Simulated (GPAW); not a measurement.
The system is HfMoC2.

```xyz
4
Lattice="3.1914 0.0000 0.0000 0.0000 3.1914 0.0000 0.0000 0.0000 4.4852" Properties=species:S:1:pos:R:3 pbc="T T T"
Hf    0.0000    0.0000    0.0000
Mo    1.5957    1.5957    2.2426
C     1.5957    1.5957    0.0000
C     0.0000    0.0000    2.2426
```

The cell comes from a database or a generator and needn't be the stable form of this composition.

```yaml
Program: GPAW 26.7.0
Task: relaxation of cell and atoms
Functional: PBEsol
Dispersion: D3
Potentials_or_basis: PAW data sets generated in the run's folder for this functional
Cutoff: 800 eV
Basis: pw
k_mesh: 6 × 6 × 5
Occupations: fermi-dirac, width 0.05 eV
Spin: no spin polarisation
```

At the start: pressure -10.9 GPa; volume 11.42 Å³/atom.

Problem. How do energy, volume and symmetry change on relaxing?

Solution. Over 4 steps the energy falls by 14.7 meV/atom and the volume is 10.98 Å³/atom (-3.8 %); space group P4/mmm (No. 123, to 0.05 Å).

The path:
```csv
step,energy change (eV),largest force (eV/Å),pressure (GPa),volume (Å³)
1,0.0000,0.0000,-10.90,45.68
2,-0.0226,0.0000,-8.72,45.30
3,-0.0585,0.0000,0.40,43.88
4,-0.0587,0.0000,-0.01,43.94
```

Final structure:
```cif
data_structure
_symmetry_space_group_name_H-M 'P 1'
_symmetry_Int_Tables_number 1
_cell_length_a 3.1503
_cell_length_b 3.1503
_cell_length_c 4.4270
_cell_angle_alpha 90.000
_cell_angle_beta 90.000
_cell_angle_gamma 90.000
_cell_volume 43.94
loop_
_atom_site_label
_atom_site_type_symbol
_atom_site_fract_x
_atom_site_fract_y
_atom_site_fract_z
_atom_site_occupancy
Hf1 Hf 0.00000 0.00000 0.00000 1
Mo1 Mo 0.50000 0.50000 0.50000 1
C1 C 0.50000 0.50000 0.00000 1
C2 C 0.00000 0.00000 0.50000 1
```

Caveat: the real-space grid changes only in steps as the cell moves; pairwise dispersion overbinds metals, which lowers pressure and volume.

Time and hardware: the PBEsol+D3 cell relaxation behind this (4 atoms in its input) took 3.4 min (wall time) on one thread of Intel Xeon Platinum 8488C (Sapphire Rapids). The host was shared with other jobs.
